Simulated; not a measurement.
# Si: one atom moved over a plane

This session takes Si and sets out to map the energy of atom 1 (Si) over a plane.

Computed with an electronic-structure code (DFT LDA, scalar-relativistic, plane waves, PAW, unless a step's input says otherwise).

1 further run of the same task is left out (set aside as unsound or not needed). Runs told in other sessions of the task aren't counted.

## 1. The structure to begin with

Symmetry: I4/mmm, No. 139, tetragonal system. Conventional cell: a = 6.603 Å, b = 6.603 Å, c = 3.817 Å, α = 90.00°, β = 90.00°, γ = 90.00°. Around Si (site symmetry m2m) lie 4 Si at 2.33 to 2.36 Å.

As a file:

```cif
data_structure
_symmetry_space_group_name_H-M 'P 1'
_symmetry_Int_Tables_number 1
_cell_length_a 5.0437
_cell_length_b 5.0437
_cell_length_c 5.0437
_cell_angle_alpha 98.231
_cell_angle_beta 98.231
_cell_angle_gamma 135.535
_cell_volume 83.19
loop_
_atom_site_label
_atom_site_type_symbol
_atom_site_fract_x
_atom_site_fract_y
_atom_site_fract_z
_atom_site_occupancy
Si1 Si 0.17884 0.17884 0.35769 1
Si2 Si 0.82116 0.82116 0.64231 1
Si3 Si 0.17884 0.82116 0.00000 1
Si4 Si 0.82116 0.17884 0.00000 1
```

It goes back to an entry of the Materials Project, which need not be the stable form.

It is the result of an earlier relaxation at this level (volume 20.80 Å³/atom; gap on the mesh: 0.20 eV).

## 2. The reference cell

The reference gives a free energy of -2434.1372 eV, pressure 0.02 GPa, largest force 0.005 eV/Å and gap on the mesh 0.20 eV. It was computed beforehand with the settings of the runs below.

## 3. Setting up one atom moved over a plane

Atom 1 (Si) is moved by p along (1.000, 0.000, 0.000) and q along (0.000, 0.000, 1.000) (Å), all else fixed; its images in the other cells move with it. Points alike by symmetry are run once.

## 4. p = -0.200, q = -0.200

input.yaml

```yaml
crystal:
  lattice:
    - [-3.3012718576, 3.3012718576, 1.9083649472]
    - [3.3012718576, -3.3012718576, 1.9083649472]
    - [3.3012718576, 3.3012718576, -1.9083649472]
  atoms:
    - { symbol: Si, position: [0.1264424513, 0.0961510956, 0.3273953042] }
    - { symbol: Si, position: [0.8211566701, 0.8211566701, 0.6423133402] }
    - { symbol: Si, position: [0.1788433299, 0.8211566701, 0.0] }
    - { symbol: Si, position: [0.8211566701, 0.1788433299, 0.0] }
basis:
  ecutwfc: 420
kpoints:
  mp_grid: { grid: [10, 10, 10] }
hamiltonian:
  xc: lda
scf:
  occupations: { method: gaussian, width: 0.03 }
output:
  forces: true
  stress: true
  eigenvalues: true
```

Started as:

```bash
dft run input.yaml --threads 2 --pin off --max-ram 5120MiB --backend cpu --events-out ev --progress --plain --runs-dir out
```

The log of the run (excerpt; [...] marks lines left out):

```text
Warning: RAYON_NUM_THREADS=2 ignored (pool sized by the plan → 2); use --threads N
[...]
Pseudopotentials: kind: paw
Pseudopotential: Si, paw, valence charge 4, recommended cutoff 420 eV (normal), Si.paw
Functional definition: SPW92
[...]
Crystal: 4 atoms, lattice volume = 83.192 Å³
Basis set: ecut = 420 eV, 1631 PW (Γ)
Bands: 12, of which v1, the nominal top of the filled ones, is band 8 counted from 1 (7 counted from 0)
Symmetry: 1 space group operations
Space group: P1 (ITA 1), of the structure as read, at distance tolerance 4.4e-5 Å
k-points: 504 of 1000 (time reversal used)
[...]
SCF iter   1: F=—  HF=-2433.679011 eV  |F-HF|=—  |Δ(HF+E_count)|=         —  Δρ=3.56e-3  dr2=9.02e-3  ethr=1.77e-3  ⟨swp⟩=6.4  Hψ=46012  notcnv=0
[...]
SCF iter   6: F=-2433.676663 eV  HF=-2433.676663 eV  |F-HF|=1.15e-8  |Δ(HF+E_count)|=   1.35e-8  Δρ=3.36e-6  dr2=2.91e-8  ethr=6.25e-10  ⟨swp⟩=5.2  Hψ=30152  notcnv=0
[...]
SCF converged after 6 iterations
Free energy (F): -2433.676663 eV
[...]
E sigma→0 (E₀):  -2433.676586 eV
Entropy (-TS):   -0.000153 eV (-0.038 meV/atom)
Fermi energy:    5.935506 eV
[...]
--- Forces (eV/Å), atoms counted from 1 ---
  atom   1  Si     2.73784273     0.03405259     1.61100278
  atom   2  Si    -0.47150375    -0.16320198    -1.59492218
  atom   3  Si    -2.04295857    -0.06443614     0.05617042
  atom   4  Si    -0.22338248     0.19359923    -0.07225074
[...]
--- Stress (GPa, compression-positive) ---
        7.457451      -0.625945      -3.008977
       -0.625945      -1.143264      -1.782312
       -3.008977      -1.782312      -1.350988
  P = ⅓ Tr σ = 1.6544 GPa (16.544 kbar)
--- Band table (eV; the first three rows and the last of 504) ---
  k-point 0: bands = ["-6.4376", "-1.8560", "-0.2672", "0.3786", "1.6807", "4.2205", "4.9701", "5.1289", "6.8255", "7.3781", "7.5525", "8.0474"]
[...]
```

It took 21 s on 2 threads of Intel Xeon Platinum 8375C at 2.90GHz (Ice Lake), shared host; peak memory 0.88 GiB.

## 5. At p = -0.200, q = 0.000

input.yaml: that of step 4 with these lines changed.

```diff
@@ -6,3 +6,3 @@
   atoms:
-    - { symbol: Si, position: [0.1264424513, 0.0961510956, 0.3273953042] }
+    - { symbol: Si, position: [0.1788433299, 0.1485519743, 0.3273953042] }
     - { symbol: Si, position: [0.8211566701, 0.8211566701, 0.6423133402] }
```

Started as:

```bash
dft run input.yaml --threads 2 --pin off --max-ram 5120MiB --backend cpu --events-out ev --progress --plain --runs-dir out
```

The log of the run (excerpt; [...] marks lines left out):

```text
[...]
SCF converged after 6 iterations
Free energy (F): -2433.835190 eV
[...]
E sigma→0 (E₀):  -2433.835119 eV
Entropy (-TS):   -0.000142 eV (-0.035 meV/atom)
Fermi energy:    5.845561 eV
[...]
--- Forces (eV/Å), atoms counted from 1 ---
  atom   1  Si     3.28241147     0.41465941     0.00000000
  atom   2  Si    -0.86439906    -0.48816045     0.00000000
  atom   3  Si    -2.21964840    -0.04375195     0.00000000
  atom   4  Si    -0.19836688     0.11726760     0.00000000
[...]
--- Stress (GPa, compression-positive) ---
        7.414378      -1.126867       0.000000
       -1.126867      -1.317898       0.000000
        0.000000       0.000000      -2.345350
  P = ⅓ Tr σ = 1.2504 GPa (12.504 kbar)
--- Band table (eV; the first three rows and the last of 282) ---
  k-point 0: bands = ["-6.4257", "-1.7839", "-0.2751", "0.3766", "1.7216", "4.2460", "4.8817", "5.0606", "6.9165", "7.3985", "7.6299", "8.0583"]
[...]
```

It took 12 s on 2 threads of Intel Xeon Platinum 8375C at 2.90GHz (Ice Lake), shared host; peak memory 0.64 GiB.

## 6. At p = 0.000, q = -0.200

input.yaml: that of step 5 with these lines changed.

```diff
@@ -6,3 +6,3 @@
   atoms:
-    - { symbol: Si, position: [0.1788433299, 0.1485519743, 0.3273953042] }
+    - { symbol: Si, position: [0.1264424513, 0.1264424513, 0.3576866598] }
     - { symbol: Si, position: [0.8211566701, 0.8211566701, 0.6423133402] }
```

Started as:

```bash
dft run input.yaml --threads 2 --pin off --max-ram 5120MiB --backend cpu --events-out ev --progress --plain --runs-dir out
```

The log of the run (excerpt; [...] marks lines left out):

```text
[...]
SCF converged after 6 iterations
Free energy (F): -2433.871568 eV
[...]
E sigma→0 (E₀):  -2433.871513 eV
Entropy (-TS):   -0.000111 eV (-0.028 meV/atom)
Fermi energy:    6.019169 eV
[...]
--- Forces (eV/Å), atoms counted from 1 ---
  atom   1  Si    -0.51632628    -0.51632628     2.67444631
  atom   2  Si     0.47434259     0.47434259    -2.47805043
  atom   3  Si     0.06199441    -0.02000955    -0.09819842
  atom   4  Si    -0.02000955     0.06199441    -0.09819842
[...]
--- Stress (GPa, compression-positive) ---
        0.449724       0.656088      -3.036907
        0.656088       0.449724      -3.036907
       -3.036908      -3.036908       1.557259
  P = ⅓ Tr σ = 0.8189 GPa (8.189 kbar)
--- Band table (eV; the first three rows and the last of 282) ---
  k-point 0: bands = ["-6.3528", "-2.0949", "0.2284", "0.2334", "1.9614", "4.3277", "4.5115", "5.3357", "7.0406", "7.3278", "7.3959", "8.1060"]
[...]
```

It took 12 s on 2 threads of Intel Xeon Platinum 8375C at 2.90GHz (Ice Lake), shared host; peak memory 0.64 GiB.

## 7. p = 0.200, q = -0.200

input.yaml: that of step 6 with these lines changed.

```diff
@@ -6,3 +6,3 @@
   atoms:
-    - { symbol: Si, position: [0.1264424513, 0.1264424513, 0.3576866598] }
+    - { symbol: Si, position: [0.1264424513, 0.156733807, 0.3879780155] }
     - { symbol: Si, position: [0.8211566701, 0.8211566701, 0.6423133402] }
```

Started as:

```bash
dft run input.yaml --threads 2 --pin off --max-ram 5120MiB --backend cpu --events-out ev --progress --plain --runs-dir out
```

The log of the run (excerpt; [...] marks lines left out):

```text
Warning: RAYON_NUM_THREADS=2 ignored (pool sized by the plan → 2); use --threads N
[...]
Pseudopotentials: kind: paw
Pseudopotential: Si, paw, valence charge 4, recommended cutoff 420 eV (normal), Si.paw
Functional definition: SPW92
[...]
Crystal: 4 atoms, lattice volume = 83.192 Å³
Basis set: ecut = 420 eV, 1631 PW (Γ)
Bands: 12, of which v1, the nominal top of the filled ones, is band 8 counted from 1 (7 counted from 0)
Symmetry: 1 space group operations
Space group: P1 (ITA 1), of the structure as read, at distance tolerance 4.4e-5 Å
k-points: 504 of 1000 (time reversal used)
[...]
SCF iter   1: F=—  HF=-2433.563239 eV  |F-HF|=—  |Δ(HF+E_count)|=         —  Δρ=3.61e-3  dr2=8.78e-3  ethr=1.77e-3  ⟨swp⟩=6.4  Hψ=45828  notcnv=0
[...]
SCF iter   6: F=-2433.560652 eV  HF=-2433.560652 eV  |F-HF|=8.10e-9  |Δ(HF+E_count)|=  2.71e-10  Δρ=3.18e-6  dr2=2.30e-8  ethr=6.25e-10  ⟨swp⟩=5.2  Hψ=29972  notcnv=0
[...]
SCF converged after 6 iterations
Free energy (F): -2433.560652 eV
[...]
E sigma→0 (E₀):  -2433.560614 eV
Entropy (-TS):   -0.000077 eV (-0.019 meV/atom)
Fermi energy:    6.117799 eV
[...]
--- Forces (eV/Å), atoms counted from 1 ---
  atom   1  Si    -2.39228815    -1.44775388     3.70968930
  atom   2  Si     1.26509976     1.34599085    -3.45141352
  atom   3  Si     0.96669795     0.00861281    -0.12045569
  atom   4  Si     0.16048637     0.09314519    -0.13781872
[...]
--- Stress (GPa, compression-positive) ---
       -2.957641       1.661452      -3.245946
        1.661452       1.639872      -4.637165
       -3.245946      -4.637165       5.647226
  P = ⅓ Tr σ = 1.4432 GPa (14.432 kbar)
--- Band table (eV; the first three rows and the last of 504) ---
  k-point 0: bands = ["-6.3499", "-2.3078", "0.1111", "0.6136", "2.2319", "4.0340", "4.3779", "5.5637", "6.9821", "7.1059", "7.3922", "8.0856"]
[...]
```

Run time: 22 s. Hardware: 2 threads of Intel Xeon Platinum 8375C at 2.90GHz (Ice Lake), shared host; peak memory 0.88 GiB.

## 8. p = 0.200, q = 0.000

input.yaml: that of step 7 with these lines changed.

```diff
@@ -6,3 +6,3 @@
   atoms:
-    - { symbol: Si, position: [0.1264424513, 0.156733807, 0.3879780155] }
+    - { symbol: Si, position: [0.1788433299, 0.2091346856, 0.3879780155] }
     - { symbol: Si, position: [0.8211566701, 0.8211566701, 0.6423133402] }
```

Started as:

```bash
dft run input.yaml --threads 2 --pin off --max-ram 5120MiB --backend cpu --events-out ev --progress --plain --runs-dir out
```

The log of the run (excerpt; [...] marks lines left out):

```text
Warning: RAYON_NUM_THREADS=2 ignored (pool sized by the plan → 2); use --threads N
[...]
Pseudopotentials: kind: paw
Pseudopotential: Si, paw, valence charge 4, recommended cutoff 420 eV (normal), Si.paw
Functional definition: SPW92
[...]
Crystal: 4 atoms, lattice volume = 83.192 Å³
Basis set: ecut = 420 eV, 1631 PW (Γ)
Bands: 12, of which v1, the nominal top of the filled ones, is band 8 counted from 1 (7 counted from 0)
Symmetry: 2 space group operations
Space group: Cm (ITA 8), of the structure as read, at distance tolerance 4.4e-5 Å
k-points: 282 of 1000 (time reversal used)
[...]
SCF iter   1: F=—  HF=-2433.929609 eV  |F-HF|=—  |Δ(HF+E_count)|=         —  Δρ=3.59e-3  dr2=8.65e-3  ethr=1.77e-3  ⟨swp⟩=6.3  Hψ=25355  notcnv=0
[...]
SCF iter   6: F=-2433.927217 eV  HF=-2433.927217 eV  |F-HF|=5.02e-9  |Δ(HF+E_count)|=   4.97e-7  Δρ=7.43e-6  dr2=3.21e-8  ethr=6.25e-10  ⟨swp⟩=4.6  Hψ=18560  notcnv=0
[...]
SCF converged after 6 iterations
Free energy (F): -2433.927217 eV
[...]
E sigma→0 (E₀):  -2433.927182 eV
Entropy (-TS):   -0.000070 eV (-0.018 meV/atom)
Fermi energy:    6.116066 eV
[...]
--- Forces (eV/Å), atoms counted from 1 ---
  atom   1  Si    -1.89142515    -0.76204031     0.00000000
  atom   2  Si     0.76626710     0.69316261     0.00000000
  atom   3  Si     0.96623380     0.01752436     0.00000000
  atom   4  Si     0.15892765     0.05134983     0.00000000
[...]
--- Stress (GPa, compression-positive) ---
       -3.514963       0.918155       0.000000
        0.918154       0.836801       0.000000
        0.000000       0.000000       3.299664
  P = ⅓ Tr σ = 0.2072 GPa (2.072 kbar)
--- Band table (eV; the first three rows and the last of 282) ---
  k-point 0: bands = ["-6.3183", "-2.2237", "0.1168", "0.6281", "2.3114", "3.8404", "4.4063", "5.5369", "7.1131", "7.3767", "7.5377", "7.7602"]
[...]
```

Wall time 15 s (2 threads of Intel Xeon Platinum 8375C at 2.90GHz (Ice Lake), shared host); peak memory 0.65 GiB.

## 9. p = -0.200, q = -0.100

input.yaml: that of step 8 with these lines changed.

```diff
@@ -6,3 +6,3 @@
   atoms:
-    - { symbol: Si, position: [0.1788433299, 0.2091346856, 0.3879780155] }
+    - { symbol: Si, position: [0.1526428906, 0.1223515349, 0.3273953042] }
     - { symbol: Si, position: [0.8211566701, 0.8211566701, 0.6423133402] }
```

Started as:

```bash
dft run input.yaml --threads 2 --pin off --max-ram 5120MiB --backend cpu --events-out ev --progress --plain --runs-dir out
```

The log of the run (excerpt; [...] marks lines left out):

```text
[...]
SCF converged after 6 iterations
Free energy (F): -2433.796366 eV
[...]
E sigma→0 (E₀):  -2433.796312 eV
Entropy (-TS):   -0.000106 eV (-0.027 meV/atom)
Fermi energy:    5.895817 eV
[...]
--- Forces (eV/Å), atoms counted from 1 ---
  atom   1  Si     3.15117116     0.32196374     0.78721768
  atom   2  Si    -0.77148313    -0.41063244    -0.78827909
  atom   3  Si    -2.17825632    -0.04658997     0.02833406
  atom   4  Si    -0.20143384     0.13527306    -0.02727202
[...]
--- Stress (GPa, compression-positive) ---
        7.415823      -1.005494      -1.487593
       -1.005494      -1.281235      -0.883959
       -1.487593      -0.883959      -2.080802
  P = ⅓ Tr σ = 1.3513 GPa (13.513 kbar)
--- Band table (eV; the first three rows and the last of 504) ---
  k-point 0: bands = ["-6.4285", "-1.8015", "-0.2732", "0.3774", "1.7106", "4.2400", "4.9054", "5.0776", "6.8928", "7.3941", "7.6108", "8.0558"]
[...]
```

It took 23 s on 2 threads of Intel Xeon Platinum 8375C at 2.90GHz (Ice Lake), shared host; peak memory 0.88 GiB.

## 10. Point p = -0.100, q = -0.200

input.yaml: that of step 9 with these lines changed.

```diff
@@ -6,3 +6,3 @@
   atoms:
-    - { symbol: Si, position: [0.1526428906, 0.1223515349, 0.3273953042] }
+    - { symbol: Si, position: [0.1264424513, 0.1112967734, 0.342540982] }
     - { symbol: Si, position: [0.8211566701, 0.8211566701, 0.6423133402] }
```

Started as:

```bash
dft run input.yaml --threads 2 --pin off --max-ram 5120MiB --backend cpu --events-out ev --progress --plain --runs-dir out
```

The log of the run (excerpt; [...] marks lines left out):

```text
Warning: RAYON_NUM_THREADS=2 ignored (pool sized by the plan → 2); use --threads N
[...]
Pseudopotentials: kind: paw
Pseudopotential: Si, paw, valence charge 4, recommended cutoff 420 eV (normal), Si.paw
Functional definition: SPW92
[...]
Crystal: 4 atoms, lattice volume = 83.192 Å³
Basis set: ecut = 420 eV, 1631 PW (Γ)
Bands: 12, of which v1, the nominal top of the filled ones, is band 8 counted from 1 (7 counted from 0)
Symmetry: 1 space group operations
Space group: P1 (ITA 1), of the structure as read, at distance tolerance 4.4e-5 Å
k-points: 504 of 1000 (time reversal used)
[...]
SCF iter   1: F=—  HF=-2433.857232 eV  |F-HF|=—  |Δ(HF+E_count)|=         —  Δρ=3.55e-3  dr2=9.06e-3  ethr=1.77e-3  ⟨swp⟩=6.4  Hψ=45653  notcnv=0
[...]
SCF iter   6: F=-2433.854808 eV  HF=-2433.854808 eV  |F-HF|=3.67e-10  |Δ(HF+E_count)|=   7.00e-7  Δρ=7.44e-6  dr2=2.91e-8  ethr=6.25e-10  ⟨swp⟩=4.7  Hψ=33747  notcnv=0
[...]
SCF converged after 6 iterations
Free energy (F): -2433.854808 eV
[...]
E sigma→0 (E₀):  -2433.854724 eV
Entropy (-TS):   -0.000168 eV (-0.042 meV/atom)
Fermi energy:    5.963831 eV
[...]
--- Forces (eV/Å), atoms counted from 1 ---
  atom   1  Si     0.91003716    -0.18196620     2.15252155
  atom   2  Si    -0.00482286     0.11558419    -2.02562929
  atom   3  Si    -0.79185839    -0.03752688    -0.04449767
  atom   4  Si    -0.11335062     0.10390797    -0.08239789
[...]
--- Stress (GPa, compression-positive) ---
        3.301066       0.024647      -2.967235
        0.024648      -0.336961      -2.361959
       -2.967236      -2.361959      -0.024010
  P = ⅓ Tr σ = 0.9800 GPa (9.800 kbar)
--- Band table (eV; the first three rows and the last of 504) ---
  k-point 0: bands = ["-6.3840", "-1.9764", "-0.0075", "0.3020", "1.8196", "4.2836", "4.7538", "5.2209", "6.9460", "7.3945", "7.4554", "8.0869"]
[...]
```

Run time: 25 s. Hardware: 2 threads of Intel Xeon Platinum 8375C at 2.90GHz (Ice Lake), shared host; peak memory 0.87 GiB.

## 11. p = -0.100, q = 0.000

input.yaml: that of step 10 with these lines changed.

```diff
@@ -6,3 +6,3 @@
   atoms:
-    - { symbol: Si, position: [0.1264424513, 0.1112967734, 0.342540982] }
+    - { symbol: Si, position: [0.1788433299, 0.1636976521, 0.342540982] }
     - { symbol: Si, position: [0.8211566701, 0.8211566701, 0.6423133402] }
```

Started as:

```bash
dft run input.yaml --threads 2 --pin off --max-ram 5120MiB --backend cpu --events-out ev --progress --plain --runs-dir out
```

The log of the run (excerpt; [...] marks lines left out):

```text
Warning: RAYON_NUM_THREADS=2 ignored (pool sized by the plan → 2); use --threads N
[...]
Pseudopotentials: kind: paw
Pseudopotential: Si, paw, valence charge 4, recommended cutoff 420 eV (normal), Si.paw
Functional definition: SPW92
[...]
Crystal: 4 atoms, lattice volume = 83.192 Å³
Basis set: ecut = 420 eV, 1631 PW (Γ)
Bands: 12, of which v1, the nominal top of the filled ones, is band 8 counted from 1 (7 counted from 0)
Symmetry: 2 space group operations
Space group: Cm (ITA 8), of the structure as read, at distance tolerance 4.4e-5 Å
k-points: 282 of 1000 (time reversal used)
[...]
SCF iter   1: F=—  HF=-2434.070902 eV  |F-HF|=—  |Δ(HF+E_count)|=         —  Δρ=3.55e-3  dr2=9.54e-3  ethr=1.77e-3  ⟨swp⟩=6.4  Hψ=25267  notcnv=0
[...]
SCF iter   6: F=-2434.068276 eV  HF=-2434.068276 eV  |F-HF|=3.28e-9  |Δ(HF+E_count)|=   1.00e-6  Δρ=6.78e-6  dr2=2.68e-8  ethr=6.25e-10  ⟨swp⟩=4.8  Hψ=18919  notcnv=0
[...]
SCF converged after 6 iterations
Free energy (F): -2434.068276 eV
[...]
E sigma→0 (E₀):  -2434.068241 eV
Entropy (-TS):   -0.000070 eV (-0.018 meV/atom)
Fermi energy:    5.908123 eV
[...]
--- Forces (eV/Å), atoms counted from 1 ---
  atom   1  Si     1.44488957     0.26784875     0.00000000
  atom   2  Si    -0.45288135    -0.28603631     0.00000000
  atom   3  Si    -0.90987776    -0.01204930     0.00000000
  atom   4  Si    -0.08212767     0.03023058     0.00000000
[...]
--- Stress (GPa, compression-positive) ---
        3.079467      -0.549496       0.000000
       -0.549496      -0.573271       0.000000
        0.000000       0.000000      -1.268268
  P = ⅓ Tr σ = 0.4126 GPa (4.126 kbar)
--- Band table (eV; the first three rows and the last of 282) ---
  k-point 0: bands = ["-6.3654", "-1.8963", "-0.0100", "0.3034", "1.8686", "4.3136", "4.6253", "5.1806", "7.0796", "7.4228", "7.5446", "8.1013"]
[...]
```

It took 15 s on 2 threads of Intel Xeon Platinum 8375C at 2.90GHz (Ice Lake), shared host; peak memory 0.65 GiB.

## 12. p = 0.000, q = -0.100

input.yaml: that of step 11 with these lines changed.

```diff
@@ -6,3 +6,3 @@
   atoms:
-    - { symbol: Si, position: [0.1788433299, 0.1636976521, 0.342540982] }
+    - { symbol: Si, position: [0.1526428906, 0.1526428906, 0.3576866598] }
     - { symbol: Si, position: [0.8211566701, 0.8211566701, 0.6423133402] }
@@ -22 +22,5 @@
   eigenvalues: true
+  write_density: true
+  write_potential: true
+  elf: true
+  volumetric_format: npy
```

Started as:

```bash
dft run input.yaml --threads 2 --pin off --max-ram 5120MiB --backend cpu --events-out ev --progress --plain --runs-dir out
```

The log of the run (excerpt; [...] marks lines left out):

```text
[...]
SCF converged after 6 iterations
Free energy (F): -2434.071077 eV
[...]
E sigma→0 (E₀):  -2434.071059 eV
Entropy (-TS):   -0.000036 eV (-0.009 meV/atom)
Fermi energy:    6.019508 eV
[...]
--- Forces (eV/Å), atoms counted from 1 ---
  atom   1  Si    -0.12872704    -0.12872704     1.32447188
  atom   2  Si     0.11924049     0.11924049    -1.23070859
  atom   3  Si     0.01735774    -0.00786044    -0.04688125
  atom   4  Si    -0.00786044     0.01735774    -0.04688125
[...]
--- Stress (GPa, compression-positive) ---
        0.144045       0.163582      -1.464314
        0.163582       0.144045      -1.464314
       -1.464314      -1.464314       0.365406
  P = ⅓ Tr σ = 0.2178 GPa (2.178 kbar)
--- Band table (eV; the first three rows and the last of 282) ---
  k-point 0: bands = ["-6.3353", "-2.0339", "0.2327", "0.2340", "2.0033", "4.3504", "4.3985", "5.3107", "7.1854", "7.4007", "7.4181", "8.1202"]
[...]
```

Wall time 16 s (2 threads of Intel Xeon Platinum 8375C at 2.90GHz (Ice Lake), shared host); peak memory 0.65 GiB.

The maps below are laid out on this run's own conventional cell (a, b, c = 3.817, 9.337, 5.044 Å).

Density in a lattice plane of the grid's cell (edges 3.82 and 9.34 Å, at 0.000 of the third edge), which holds Si.

Values in e/Å³, 12 rows by 6 columns:
```
0.40 0.25 0.08 0.03 0.07 0.24
0.05 0.34 0.23 0.14 0.24 0.35
0.37 0.56 0.56 0.37 0.56 0.56
0.14 0.24 0.35 0.05 0.34 0.23
0.03 0.07 0.24 0.40 0.25 0.08
0.02 0.04 0.12 0.19 0.13 0.04
0.03 0.07 0.24 0.40 0.25 0.08
0.14 0.24 0.35 0.05 0.34 0.23
0.37 0.56 0.56 0.37 0.56 0.56
0.05 0.34 0.23 0.14 0.24 0.35
0.40 0.25 0.08 0.03 0.07 0.24
0.19 0.13 0.04 0.02 0.04 0.12
```
Columns run along the first of these edges and rows up along the second, over one cell in 6 and 12 even steps from the bottom left corner. Atoms in the plane (fractional): Si at (1.00, 0.82), Si at (0.50, 0.32), Si at (1.00, 0.18), Si at (0.50, 0.68).

ELF in the same plane.

Values, 12 rows by 6 columns:
```
0.64 0.50 0.17 0.04 0.17 0.50
0.44 0.45 0.66 0.39 0.69 0.48
0.49 0.93 0.93 0.49 0.93 0.93
0.39 0.69 0.48 0.44 0.45 0.66
0.04 0.17 0.50 0.64 0.50 0.17
0.01 0.04 0.15 0.23 0.16 0.05
0.04 0.17 0.50 0.64 0.50 0.17
0.39 0.69 0.48 0.44 0.45 0.66
0.49 0.93 0.93 0.49 0.93 0.93
0.44 0.45 0.66 0.39 0.69 0.48
0.64 0.50 0.17 0.04 0.17 0.50
0.23 0.16 0.05 0.01 0.04 0.15
```
Columns run along the first of these edges and rows up along the second, over one cell in 6 and 12 even steps from the bottom left corner. Atoms in the plane (fractional): Si at (1.00, 0.82), Si at (0.50, 0.32), Si at (1.00, 0.18), Si at (0.50, 0.68).

Both are smooth fields of the valence electrons: close to the nuclei they are not physical.

The highest ELF values outside the cores: 0.96 on the Si–Si line, 1.1 Å from Si.

[end of part 1 of 2]
